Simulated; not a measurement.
# Cd2SO: what a guessed cell relaxes into, part 2 of 3

The task: take a trial cell of Cd2SO to zero force and stress.

DFT PBE, scalar-relativistic, plane waves, PAW.

## Step 5: Spin check on a coarse mesh

The input, input.yaml:

```yaml
crystal:
  lattice:
    - [3.5999060141, 0.0, 0.0]
    - [-1.7999530071, 3.1176100595, 0.0]
    - [0.0, 0.0, 12.3007997895]
  atoms:
    - { symbol: Cd, position: [0.6666666667, 0.3333333333, 0.3643732486] }
    - { symbol: Cd, position: [0.3333333333, 0.6666666667, 0.6356267514] }
    - { symbol: Cd, position: [0.3333333333, 0.6666666667, 0.8643732486] }
    - { symbol: Cd, position: [0.6666666667, 0.3333333333, 0.1356267514] }
    - { symbol: S, position: [0.0, 0.0, 0.0] }
    - { symbol: S, position: [0.0, 0.0, 0.5] }
    - { symbol: O, position: [0.6666666667, 0.3333333333, 0.75], spin: 1.0 }
    - { symbol: O, position: [0.3333333333, 0.6666666667, 0.25], spin: 1.0 }
basis:
  ecutwfc: 420
kpoints:
  mp_grid: { grid: [6, 6, 2] }
hamiltonian:
  xc: pbe
scf:
  occupations: { method: gaussian, width: 0.1 }
  lower_state_search: "off"
output:
  forces: true
  stress: true
  eigenvalues: true
  populations: true
magnetization:
  spin_polarized: true
```

Command:

```
> dft run input.yaml --threads 1 --pin off --max-ram 2560MiB --backend cpu --events-out ev --progress --plain --runs-dir out
```

Output, cut to the lines that bear on the results:

```text
[...]
SCF converged after 15 iterations
Magnetization: -0.0000 μB (52.0000 up, 52.0000 down)
Absolute magnetization: 0.0000 μB (∫|ρ↑−ρ↓|, with the PAW one-centre terms)
Spin contamination: 0.0000 ħ² per cell (⟨S²⟩ above its minimum at these occupations)
[...]
Free energy (F): -35956.766651 eV
[...]
E sigma→0 (E₀):  -35956.765139 eV
Entropy (-TS):   -0.003024 eV (-0.378 meV/atom)
Fermi energy:    10.760812 eV
[...]
  P = ⅓ Tr σ = 0.0111 GPa (0.111 kbar)
--- Band table (eV; the first three rows and the last of 28) ---
[...]
--- Löwdin populations: 8 sites ---
  site symbol       q [e]    m [muB]
     0     Cd     18.7184     0.0000
     1     Cd     18.7184     0.0000
     2     Cd     18.7184     0.0000
     3     Cd     18.7184     0.0000
     4      S      7.0635     0.0000
     5      S      7.0635     0.0000
     6      O      7.1240    -0.0000
     7      O      7.1240    -0.0000
  spilling = 0.007224 (of n_electrons = 104.000000)
```

Wall time 13 s (1 thread of Intel Xeon Gold 6455B (Sapphire Rapids), shared host); peak memory 0.54 GiB.

By site:

```csv
atom,Löwdin electrons
Cd1,18.72
Cd2,18.72
Cd3,18.72
Cd4,18.72
S5,7.06
S6,7.06
O7,7.12
O8,7.12
```

The Löwdin counts miss 0.75 of the 104 electrons, which the atomic orbitals do not span, so they are no charges.

The same cell is solved with trial moments on O. The largest site moment that stays is 0.00 μB and the cell's total 0.00 μB. The workflow keeps spin only above 0.25 μB on a site, so the next run goes without spin.

## Step 6: Full relaxation

The end of the coarse run is made exact in the group found at a tolerance of 0.06 Å and reduced to its primitive cell.

The input, input.yaml:

```yaml
crystal:
  lattice:
    - [3.5999060141, 0.0, 0.0]
    - [-1.7999530071, 3.1176100595, 0.0]
    - [0.0, 0.0, 12.3007997895]
  atoms:
    - { symbol: Cd, position: [0.6666666667, 0.3333333333, 0.3643732486] }
    - { symbol: Cd, position: [0.3333333333, 0.6666666667, 0.6356267514] }
    - { symbol: Cd, position: [0.3333333333, 0.6666666667, 0.8643732486] }
    - { symbol: Cd, position: [0.6666666667, 0.3333333333, 0.1356267514] }
    - { symbol: S, position: [0.0, 0.0, 0.0] }
    - { symbol: S, position: [0.0, 0.0, 0.5] }
    - { symbol: O, position: [0.6666666667, 0.3333333333, 0.75] }
    - { symbol: O, position: [0.3333333333, 0.6666666667, 0.25] }
basis:
  ecutwfc: 420
kpoints:
  mp_grid: { grid: [12, 12, 4] }
hamiltonian:
  xc: pbe
scf:
  occupations: { method: gaussian, width: 0.1 }
output:
  forces: true
  stress: true
  eigenvalues: true
relax:
  adjacent_minimum: "off"
  f_tol: 0.01
  max_steps: 80
  cell: { stress_tol: 0.05 }
```

Command:

```
> dft run input.yaml --threads 1 --pin off --max-ram 2560MiB --backend cpu --events-out ev --progress --plain --runs-dir out
```

Output:

```text
Warning: RAYON_NUM_THREADS=1 ignored (pool sized by the plan → 1); use --threads N
Engine: dft, x86_64-unknown-linux-gnu
Pseudopotentials: kind: paw
Pseudopotential: Cd, paw, valence charge 20, recommended cutoff 420 eV (normal), Cd.paw
Pseudopotential: S, paw, valence charge 6, recommended cutoff 420 eV (normal), S.paw
Pseudopotential: O, paw, valence charge 6, recommended cutoff 420 eV (normal), O.paw
Functional definition: PBE
  parameter kappa = 0.804
  parameter beta = 0.06672455060314922
  exchange = pbe_x(kappa = kappa, mu = beta*pi^2/3)
  correlation = pbe_c(beta = beta)
Crystal: 8 atoms, lattice volume = 138.053 Å³
Basis set: ecut = 420 eV, 2645 PW (Γ), exchange–correlation on 50×50×180 points (8 copies of the dense FFT grid, shifted against one another)
Bands: 63, of which v1, the nominal top of the filled ones, is band 52 counted from 1 (51 counted from 0)
Symmetry: 24 space group operations
Space group: P63/mmc (ITA 194), of the structure as read, at distance tolerance 5.2e-5 Å
k-points: 57 of 576
Non-local potential: Cd, projectors of the file, l = 0: 3, l = 1: 2, l = 2: 2, l = 3: 1
Non-local potential: S, projectors of the file, l = 0: 2, l = 1: 2, l = 2: 2
Non-local potential: O, projectors of the file, l = 0: 2, l = 1: 2, l = 2: 1
PAW form: soft (Blöchl's): semilocal exchange-correlation on the pseudo side does not see the compensation charge
PAW one-centre angular grid: Cd, 590 points (default); XC on 64 Gauss nodes
PAW one-centre angular grid: S, 110 points (default); XC on 64 Gauss nodes
PAW one-centre angular grid: O, 110 points (default); XC on 64 Gauss nodes
Initial density: superposition of atomic densities (neutral atoms: chi_scale 0, normalization atom), corrected by the library's trained network
Initial wavefunctions: pseudopotential atomic-orbital guess
Functional: x = pbe(κ = 0.804, μ = 0.2195149727645171), c = pbe(β = 0.06672455060314922)
SCF iter   1: F=—  HF=-35956.772917 eV  |F-HF|=—  |Δ(HF+E_count)|=         —  Δρ=3.14e-3  dr2=2.10e-2  ethr=1.77e-3  ⟨swp⟩=5.5  Hψ=12311  notcnv=0  defer=60
preconditioner: auto → LDOS  [insulator: Δε(μ)=0.225 eV  Ē_g=12.228 eV  σ=0.100 eV  W_gap=0.54  n_scr=52 (ndim 8)  ℏωp=26.8 eV  f_vac=0.020  D(μ)=0.63/eV (n_scr^D=2)  ε∞_Penn≈5.8  β→1.0]
SCF iter   2: F=—  HF=-35956.783324 eV  |F-HF|=—  |Δ(HF+E_count)|=   1.04e-2  Δρ=6.71e-3  dr2=7.17e-2  ethr=2.01e-5  ⟨swp⟩=2.0  Hψ=6453  notcnv=0  defer=217
SCF iter   3: F=—  HF=-35956.771188 eV  |F-HF|=—  |Δ(HF+E_count)|=   1.21e-2  Δρ=1.94e-3  dr2=4.90e-3  ethr=2.01e-5  ⟨swp⟩=2.0  Hψ=5550  notcnv=0  defer=217
SCF iter   4: F=—  HF=-35956.770190 eV  |F-HF|=—  |Δ(HF+E_count)|=   9.98e-4  Δρ=1.58e-4  dr2=4.39e-5  ethr=4.71e-6  ⟨swp⟩=2.0  Hψ=6052  notcnv=0  defer=104
SCF iter   5: F=—  HF=-35956.770236 eV  |F-HF|=—  |Δ(HF+E_count)|=   4.65e-5  Δρ=3.62e-5  dr2=1.32e-6  ethr=4.22e-8  ⟨swp⟩=2.0  Hψ=5081  notcnv=0  defer=100
SCF iter   6: F=-35956.770237 eV  HF=-35956.770237 eV  |F-HF|=6.25e-8  |Δ(HF+E_count)|=   2.56e-7  Δρ=8.30e-6  dr2=5.95e-8  ethr=9.62e-11  ⟨swp⟩=7.6  Hψ=17434  notcnv=0
SCF 1 converged in 6 iterations: F = -35956.770237 eV  dr2 = 5.95e-8
relax step   1: F+E_penalty+E_count = -35956.77023665 eV  Δ(F+E_penalty+E_count) = +0.000e0 eV  max|allowed force component| = 1.239e-2 eV/Å  Δτ_max = 0.0000 Å  P = +0.005 GPa  Ω = 138.053 Å³  (6 SCF iters, dr2 threshold 1.00e-7 eV, accepted)
Crystal: 8 atoms, lattice volume = 138.002 Å³
Basis set: ecut = 420 eV, 2657 PW (Γ), exchange–correlation on 50×50×180 points (8 copies of the dense FFT grid, shifted against one another)
Initial density: handed on by an earlier stage of this run
Initial wavefunctions: those handed on with the density
iter 1 solved again at ethr=5.19e-8 eV; its pass at ethr=3.10e-3 eV (dr2=5.40e-5 eV) is discarded
SCF iter   1: F=—  HF=-35956.770333 eV  |F-HF|=—  |Δ(HF+E_count)|=         —  Δρ=2.35e-4  dr2=4.50e-5  ethr=5.19e-8  ⟨swp⟩=2.7  Hψ=14280  notcnv=0
preconditioner: auto → LDOS  [insulator: Δε(μ)=0.148 eV  Ē_g=12.229 eV  σ=0.100 eV  W_gap=0.50  n_scr=52 (ndim 8)  ℏωp=26.8 eV  f_vac=0.020  D(μ)=0.67/eV (n_scr^D=2)  ε∞_Penn≈5.8  β→1.0]
SCF iter   2: F=—  HF=-35956.770405 eV  |F-HF|=—  |Δ(HF+E_count)|=   7.11e-5  Δρ=1.14e-4  dr2=2.12e-5  ethr=4.32e-8  ⟨swp⟩=2.0  Hψ=5532  notcnv=0
SCF iter   3: F=—  HF=-35956.770387 eV  |F-HF|=—  |Δ(HF+E_count)|=   1.72e-5  Δρ=1.29e-4  dr2=2.38e-5  ethr=2.03e-8  ⟨swp⟩=2.0  Hψ=5646  notcnv=0
SCF iter   4: F=—  HF=-35956.770383 eV  |F-HF|=—  |Δ(HF+E_count)|=   3.99e-6  Δρ=4.01e-5  dr2=2.30e-6  ethr=2.03e-8  ⟨swp⟩=2.0  Hψ=3885  notcnv=0
SCF iter   5: F=—  HF=-35956.770383 eV  |F-HF|=—  |Δ(HF+E_count)|=   4.73e-7  Δρ=1.02e-5  dr2=1.55e-7  ethr=2.22e-9  ⟨swp⟩=3.0  Hψ=5499  notcnv=0
SCF iter   6: F=-35956.770383 eV  HF=-35956.770383 eV  |F-HF|=3.06e-9  |Δ(HF+E_count)|=   2.79e-8  Δρ=1.62e-6  dr2=3.43e-9  ethr=2.69e-11  ⟨swp⟩=3.0  Hψ=11205  notcnv=0
SCF 2 converged in 6 iterations: F = -35956.770383 eV  dr2 = 3.43e-9
relax step   2: F+E_penalty+E_count = -35956.77038280 eV  Δ(F+E_penalty+E_count) = -1.462e-4 eV  max|allowed force component| = 3.581e-3 eV/Å  Δτ_max = 0.0019 Å  P = +0.014 GPa  Ω = 138.002 Å³  energy of the carried Pulay correction = +7.353e-5 eV  (6 SCF iters, dr2 threshold 2.79e-8 eV, accepted)
Crystal: 8 atoms, lattice volume = 138.042 Å³
iter 1 solved again at ethr=7.05e-9 eV; its pass at ethr=3.10e-3 eV (dr2=7.33e-6 eV) is discarded
SCF iter   1: F=—  HF=-35956.770310 eV  |F-HF|=—  |Δ(HF+E_count)|=         —  Δρ=7.43e-5  dr2=6.18e-6  ethr=7.05e-9  ⟨swp⟩=2.9  Hψ=13849  notcnv=0
preconditioner: auto → LDOS  [insulator: Δε(μ)=0.151 eV  Ē_g=12.228 eV  σ=0.100 eV  W_gap=0.50  n_scr=52 (ndim 8)  ℏωp=26.8 eV  f_vac=0.020  D(μ)=0.66/eV (n_scr^D=2)  ε∞_Penn≈5.8  β→1.0]
SCF iter   2: F=—  HF=-35956.770360 eV  |F-HF|=—  |Δ(HF+E_count)|=   4.99e-5  Δρ=3.95e-5  dr2=4.21e-6  ethr=5.94e-9  ⟨swp⟩=2.0  Hψ=5532  notcnv=0
SCF iter   3: F=—  HF=-35956.770359 eV  |F-HF|=—  |Δ(HF+E_count)|=   5.43e-7  Δρ=3.96e-5  dr2=2.45e-6  ethr=4.04e-9  ⟨swp⟩=2.0  Hψ=5529  notcnv=0
SCF iter   4: F=—  HF=-35956.770359 eV  |F-HF|=—  |Δ(HF+E_count)|=   4.26e-7  Δρ=7.10e-6  dr2=1.13e-7  ethr=2.35e-9  ⟨swp⟩=2.0  Hψ=4696  notcnv=0
SCF iter   5: F=-35956.770359 eV  HF=-35956.770359 eV  |F-HF|=4.18e-9  |Δ(HF+E_count)|=   2.86e-8  Δρ=1.85e-6  dr2=5.30e-9  ethr=6.05e-12  ⟨swp⟩=2.8  Hψ=12891  notcnv=0
SCF 3 converged in 5 iterations: F = -35956.770359 eV  dr2 = 5.30e-9
relax step   3: F+E_penalty+E_count = -35956.77035893 eV  Δ(F+E_penalty+E_count) = +2.387e-5 eV  max|allowed force component| = 1.059e-3 eV/Å  Δτ_max = 0.0005 Å  P = -0.003 GPa  Ω = 138.042 Å³  energy of the carried Pulay correction = +1.566e-5 eV  (5 SCF iters, dr2 threshold 6.30e-9 eV, accepted)
Initial wavefunctions: pseudopotential atomic-orbital guess (no wavefunctions were taken with the density)
iter 1 solved again at ethr=9.45e-8 eV; its pass at ethr=3.10e-3 eV (dr2=9.83e-5 eV) is discarded
SCF iter   1: F=—  HF=-35956.770292 eV  |F-HF|=—  |Δ(HF+E_count)|=         —  Δρ=5.98e-6  dr2=9.94e-9  ethr=9.45e-8  ⟨swp⟩=3.0  Hψ=21392  notcnv=0
eigensolver tolerance schedule: the retry pair's looser diagonalisation over-reported the residual by 9888.36 of it (diagonalisation noise at 0.43 of the residual, at the tolerance the schedule requests for it); recorded, not acted on — ethr = c·dr2/N_el stays at c = 1.0e-1
preconditioner: auto → LDOS  [insulator: Δε(μ)=0.152 eV  Ē_g=12.228 eV  σ=0.100 eV  W_gap=0.50  n_scr=52 (ndim 8)  ℏωp=26.8 eV  f_vac=0.020  D(μ)=0.66/eV (n_scr^D=2)  ε∞_Penn≈5.8  β→1.0]
SCF iter   2: F=—  HF=-35956.770356 eV  |F-HF|=—  |Δ(HF+E_count)|=   6.49e-5  Δρ=3.16e-6  dr2=1.58e-8  ethr=9.56e-12  ⟨swp⟩=3.0  Hψ=7869  notcnv=0
SCF iter   3: F=—  HF=-35956.770356 eV  |F-HF|=—  |Δ(HF+E_count)|=  2.26e-10  Δρ=3.19e-6  dr2=1.43e-8  ethr=9.56e-12  ⟨swp⟩=2.1  Hψ=5650  notcnv=0
SCF iter   4: F=—  HF=-35956.770356 eV  |F-HF|=—  |Δ(HF+E_count)|=   2.21e-9  Δρ=1.19e-6  dr2=2.19e-9  ethr=9.56e-12  ⟨swp⟩=2.0  Hψ=3894  notcnv=0
SCF iter   5: F=—  HF=-35956.770356 eV  |F-HF|=—  |Δ(HF+E_count)|=  3.86e-10  Δρ=3.23e-7  dr2=1.34e-10  ethr=2.10e-12  ⟨swp⟩=2.0  Hψ=3862  notcnv=0
SCF iter   6: F=-35956.770356 eV  HF=-35956.770356 eV  |F-HF|=7.28e-12  |Δ(HF+E_count)|=  2.18e-11  Δρ=3.73e-8  dr2=1.61e-12  ethr=1.00e-12  ⟨swp⟩=4.1  Hψ=9608  notcnv=0
SCF 4 converged in 6 iterations: F = -35956.770356 eV  dr2 = 1.61e-12
relax step   4: F+E_penalty+E_count = -35956.77035646 eV  Δ(F+E_penalty+E_count) = +2.471e-6 eV  max|allowed force component| = 1.063e-3 eV/Å  Δτ_max = 0.0000 Å  P = -0.003 GPa  Ω = 138.042 Å³  stress off target by 8.16e-3 GPa  SCF on the basis re-selected at this cell (its energy is not comparable with the rows above)  (6 SCF iters)
basis re-selected at this cell: Δ(F+E_penalty+E_count) = +2.471e-6 eV, ΔP = -0.000 GPa vs the last step (what re-selecting the basis moved, of the pressure what is left beyond the Pulay correction that the steps carried, after the strain that the cell walked since its last selection, with what the two solves' SCF thresholds leave and, on support functions, any second-order correction that the steps lacked; it is no measure of the basis error at this ecutwfc). This SCF's stress stands 8.16e-3 GPa from its target on what of the cell is left free (relax.cell.stress_tol is 5.00e-2 GPa) and its largest allowed force component is 1.06e-3 eV/Å (relax.f_tol is 1.00e-2 eV/Å): within both
SCF converged after 6 iterations
Free energy (F): -35956.770356 eV
Harris-Foulkes:  -35956.770356 eV  (|F-HF|=7.28e-12)
Internal energy: -35956.767044 eV  (E = F + TS)
E sigma→0 (E₀):  -35956.768700 eV
Entropy (-TS):   -0.003313 eV (-0.414 meV/atom)
Fermi energy:    10.717217 eV
--- Per-component energies (eV) ---
  E_band       = -1687.820471
  E_kinetic    = 2577.549771
  E_local      = -13944.393148  (includes V_loc(G=0)·N_el)
  E_nonlocal   = 292.395733
  E_hartree    = 6440.874206
  E_xc         = -1046.852468
  E_vxc        = -1247.236167  (∫ρ·V_xc dr)
  E_paw        = -17853.168271  (= ΣΔE_a)
  E_vpaw       = -2247.889734  (= ΣTr[D̂ρ^β])
  E_aug_tail   = 0.004690  (compensation charges beyond the density's cutoff)
  E_ewald      = -12423.177557
  E_smearing   = -0.003313  (= −TS)
  E_closure    = 0.000000  (closes the sum)
  Σ components = -35956.770356   (vs F -35956.770356, Δ=0.00e0)
--- Forces (eV/Å), atoms counted from 1 ---
  atom   1  Cd     0.00000000    -0.00000000     0.00106317
  atom   2  Cd    -0.00000000     0.00000000    -0.00106317
  atom   3  Cd    -0.00000000     0.00000000     0.00106317
  atom   4  Cd     0.00000000    -0.00000000    -0.00106317
  atom   5  S     -0.00000000     0.00000000     0.00000000
  atom   6  S     -0.00000000    -0.00000000     0.00000000
  atom   7  O      0.00000000    -0.00000000    -0.00000000
  atom   8  O     -0.00000000     0.00000000     0.00000000
  max |Σ_I F_I| component: 5.55e-17 eV/Å
--- Stress (GPa, compression-positive) ---
       -0.008164       0.000000       0.000000
        0.000000      -0.008164      -0.000000
        0.000000      -0.000000       0.006875
  P = ⅓ Tr σ = -0.0032 GPa (-0.032 kbar)
--- Band table (eV; the first three rows and the last of 57) ---
  k-point 0: bands = ["-90.9463", "-90.9462", "-90.9437", "-90.9437", "-52.0611", "-52.0604", "-52.0242", "-52.0235", "-52.0161", "-52.0161", "-52.0160", "-52.0160", "-52.0131", "-52.0131", "-52.0130", "-52.0130", "-6.0912", "-6.0760", "-2.2522", "-2.1916", "2.4659", "2.4869", "2.6481", "2.6481", "2.7697", "2.7697", "2.8335", "2.9249", "2.9249", "2.9675", "2.9675", "3.0364", "3.0364", "3.0387", "3.0387", "3.0499", "3.2741", "3.2741", "3.3215", "3.3215", "5.7357", "5.7627", "7.7355", "9.1920", "9.2830", "9.2830", "9.3948", "9.3948", "9.8121", "10.6299", "10.6299", "10.7132", "10.7132", "12.3338", "13.8516", "15.0069", "17.1181", "17.2669", "18.5134", "18.5134", "19.0283", "19.0283", "19.3208"]
  k-point 1: bands = ["-90.9462", "-90.9462", "-90.9437", "-90.9437", "-52.0610", "-52.0605", "-52.0241", "-52.0236", "-52.0161", "-52.0161", "-52.0160", "-52.0160", "-52.0131", "-52.0131", "-52.0130", "-52.0130", "-6.0890", "-6.0782", "-2.2434", "-2.2005", "2.4678", "2.4821", "2.6604", "2.6604", "2.7418", "2.7418", "2.8660", "2.9539", "2.9539", "2.9747", "2.9747", "3.0185", "3.0193", "3.0193", "3.0339", "3.0339", "3.2816", "3.2816", "3.3150", "3.3150", "5.7372", "5.7558", "7.8672", "8.7552", "9.2983", "9.2983", "9.3774", "9.3774", "10.3389", "10.6431", "10.6431", "10.7018", "10.7018", "11.9097", "14.1853", "14.9321", "17.0989", "17.2063", "18.5752", "18.5752", "18.9346", "18.9346", "19.4999"]
  k-point 2: bands = ["-90.9462", "-90.9462", "-90.9437", "-90.9437", "-52.0607", "-52.0607", "-52.0239", "-52.0239", "-52.0161", "-52.0161", "-52.0161", "-52.0161", "-52.0130", "-52.0130", "-52.0130", "-52.0130", "-6.0836", "-6.0836", "-2.2221", "-2.2221", "2.4736", "2.4736", "2.6951", "2.6951", "2.6951", "2.6951", "2.9427", "2.9427", "2.9943", "2.9943", "2.9943", "2.9943", "3.0022", "3.0022", "3.0022", "3.0022", "3.2988", "3.2988", "3.2988", "3.2988", "5.7439", "5.7439", "8.2311", "8.2311", "9.3370", "9.3370", "9.3370", "9.3370", "10.6734", "10.6734", "10.6734", "10.6734", "11.1320", "11.1320", "14.6606", "14.6606", "17.1124", "17.1124", "18.7398", "18.7398", "18.7398", "18.7398", "19.9643"]
  k-point 56: bands = ["-90.9461", "-90.9461", "-90.9435", "-90.9435", "-52.0603", "-52.0603", "-52.0235", "-52.0235", "-52.0188", "-52.0188", "-52.0187", "-52.0187", "-52.0157", "-52.0157", "-52.0157", "-52.0157", "-5.8541", "-5.8541", "-1.3671", "-1.3671", "2.5113", "2.5113", "2.6130", "2.6130", "2.7656", "2.7656", "2.9287", "2.9287", "2.9825", "2.9825", "3.0881", "3.0881", "3.2390", "3.2390", "3.3233", "3.3233", "3.4901", "3.4901", "3.7349", "3.7349", "6.4114", "6.4114", "7.1520", "7.1520", "7.4853", "7.4853", "7.6435", "7.6435", "9.0575", "9.0575", "9.6039", "9.6039", "13.6794", "13.6794", "14.2631", "14.2631", "16.5297", "16.5297", "17.3683", "17.3683", "17.3784", "17.3784", "19.0700"]
--- Relaxed structure (3 steps of the walk, 3 accepted, 1 SCFs on fresh bases) ---
  F+E_penalty+E_count = -35956.77035646 eV   max|allowed force component| = 1.063e-3 eV/Å   (the final SCF, on the basis selected at the relaxed cell)
  cell:  # Å, volume = 138.0423 Å³
    - [3.5977935130386762, 2.8850617224344145e-11, -3.393293957289639e-20]
    - [-1.7988967565443235, 3.115780579847928, 1.696646978668472e-20]
    - [-1.159481092886822e-19, 3.437845301469329e-33, 12.314284365678038]
  atoms:
    - { symbol: Cd, position: [0.6666666666666667, 0.3333333333333334, 0.3642604965478212] }
    - { symbol: Cd, position: [0.3333333333333334, 0.6666666666666669, 0.6357395034521791] }
    - { symbol: Cd, position: [0.3333333333333334, 0.6666666666666669, 0.8642604965478214] }
    - { symbol: Cd, position: [0.6666666666666667, 0.3333333333333334, 0.13573950345217892] }
    - { symbol: S, position: [-3.005301506896447e-35, 7.882855165768555e-36, 5.508799178910821e-22] }
    - { symbol: S, position: [-4.81482486096809e-35, -3.7001156894411477e-36, 0.5000000000000001] }
    - { symbol: O, position: [0.6666666666666667, 0.3333333333333334, 0.7500000000000002] }
    - { symbol: O, position: [0.3333333333333334, 0.6666666666666669, 0.25000000000000006] }
```

Run time: 52 s. Hardware: 1 thread of Intel Xeon Gold 6455B (Sapphire Rapids), shared host; peak memory 0.67 GiB.

Step by step:

```
step  E - E(step 1) (eV/cell)  largest force component (eV/Å)  pressure (GPa)  volume (Å³)
   1                   0.0000                          0.0124            0.01       138.05
   2                  -0.0001                          0.0036            0.01       138.00
   3                  -0.0001                          0.0011            0.00       138.04
   4                  -0.0001                          0.0011            0.00       138.04
```

Step 1 is the start. Step 4 repeats the geometry before it on a plane-wave basis chosen anew for that cell, so its energy need not be comparable with the rows above.

|  | before | after | change |
| --- | --- | --- | --- |
| a (Å) | 3.600 | 3.598 | -0.1 % |
| b (Å) | 3.600 | 3.598 | -0.1 % |
| c (Å) | 12.301 | 12.314 | +0.1 % |
| volume (Å³/atom) | 17.26 | 17.26 | 0.0 % |
| shortest distance (Å) | 2.510 | 2.509 | 0.0 % |
| space group (0.01 Å) | P6_3/mmc | P6_3/mmc | same |

The run keeps the 24 symmetry operations of the start, so it could not have lowered the symmetry.

## Step 7: Variant: ecutwfc 700 eV, mp_grid.grid [6, 6, 2]

The input, input.yaml:

```yaml
crystal:
  lattice:
    - [3.597793513, 0.0, 0.0]
    - [-1.7988967565, 3.1157805798, 0.0]
    - [0.0, 0.0, 12.3142843657]
  atoms:
    - { symbol: Cd, position: [0.6666666667, 0.3333333333, 0.3642604965] }
    - { symbol: Cd, position: [0.3333333333, 0.6666666667, 0.6357395035] }
    - { symbol: Cd, position: [0.3333333333, 0.6666666667, 0.8642604965] }
    - { symbol: Cd, position: [0.6666666667, 0.3333333333, 0.1357395035] }
    - { symbol: S, position: [0.0, 0.0, 0.0] }
    - { symbol: S, position: [0.0, 0.0, 0.5] }
    - { symbol: O, position: [0.6666666667, 0.3333333333, 0.75] }
    - { symbol: O, position: [0.3333333333, 0.6666666667, 0.25] }
basis:
  ecutwfc: "700 eV"
kpoints:
  mp_grid: { grid: [6, 6, 2] }
hamiltonian:
  xc: pbe
scf:
  occupations: { method: gaussian, width: 0.1 }
output:
  forces: true
  eigenvalues: true
  stress: true
```

Command:

```
> dft run input.yaml --threads 1 --pin off --max-ram 2560MiB --backend cpu --events-out ev --progress --plain --runs-dir out
```

Output, cut to the lines that bear on the results:

```text
Warning: RAYON_NUM_THREADS=1 ignored (pool sized by the plan → 1); use --threads N
[...]
Pseudopotentials: kind: paw
Pseudopotential: Cd, paw, valence charge 20, recommended cutoff 420 eV (normal), Cd.paw
Pseudopotential: S, paw, valence charge 6, recommended cutoff 420 eV (normal), S.paw
Pseudopotential: O, paw, valence charge 6, recommended cutoff 420 eV (normal), O.paw
Functional definition: PBE
[...]
Crystal: 8 atoms, lattice volume = 138.042 Å³
[...]
  atom   5  S     -0.00000000     0.00000000     0.00000000
  atom   6  S     -0.00000000     0.00000000    -0.00000000
  atom   7  O      0.00000000     0.00000000     0.00000000
  atom   8  O      0.00000000     0.00000000    -0.00000000
[...]
--- Stress (GPa, compression-positive) ---
        0.035362      -0.000000      -0.000000
        0.000000       0.035362      -0.000000
       -0.000000      -0.000000      -0.083165
  P = ⅓ Tr σ = -0.0041 GPa (-0.041 kbar)
--- Band table (eV; the first three rows and the last of 14) ---
[...]
```

Wall time 8.1 s (1 thread of Intel Xeon Gold 6455B (Sapphire Rapids), shared host); peak memory 0.61 GiB.

```csv
run,ending,energy change,pressure (GPa),gap (eV),force (eV/Å),cycles,time
step 6,converged,0,0.0,0.00,0.00,-,52 s
variant,converged,-2.5 meV/atom,0.0,0.00,0.01,7,8.1 s
```

Changing the cutoff and k-point mesh moves the energy by -2.5 meV/atom. More than one kind of setting changed, and this run alone doesn't tell their shares apart.

(Part 2 of 3 ends here.)
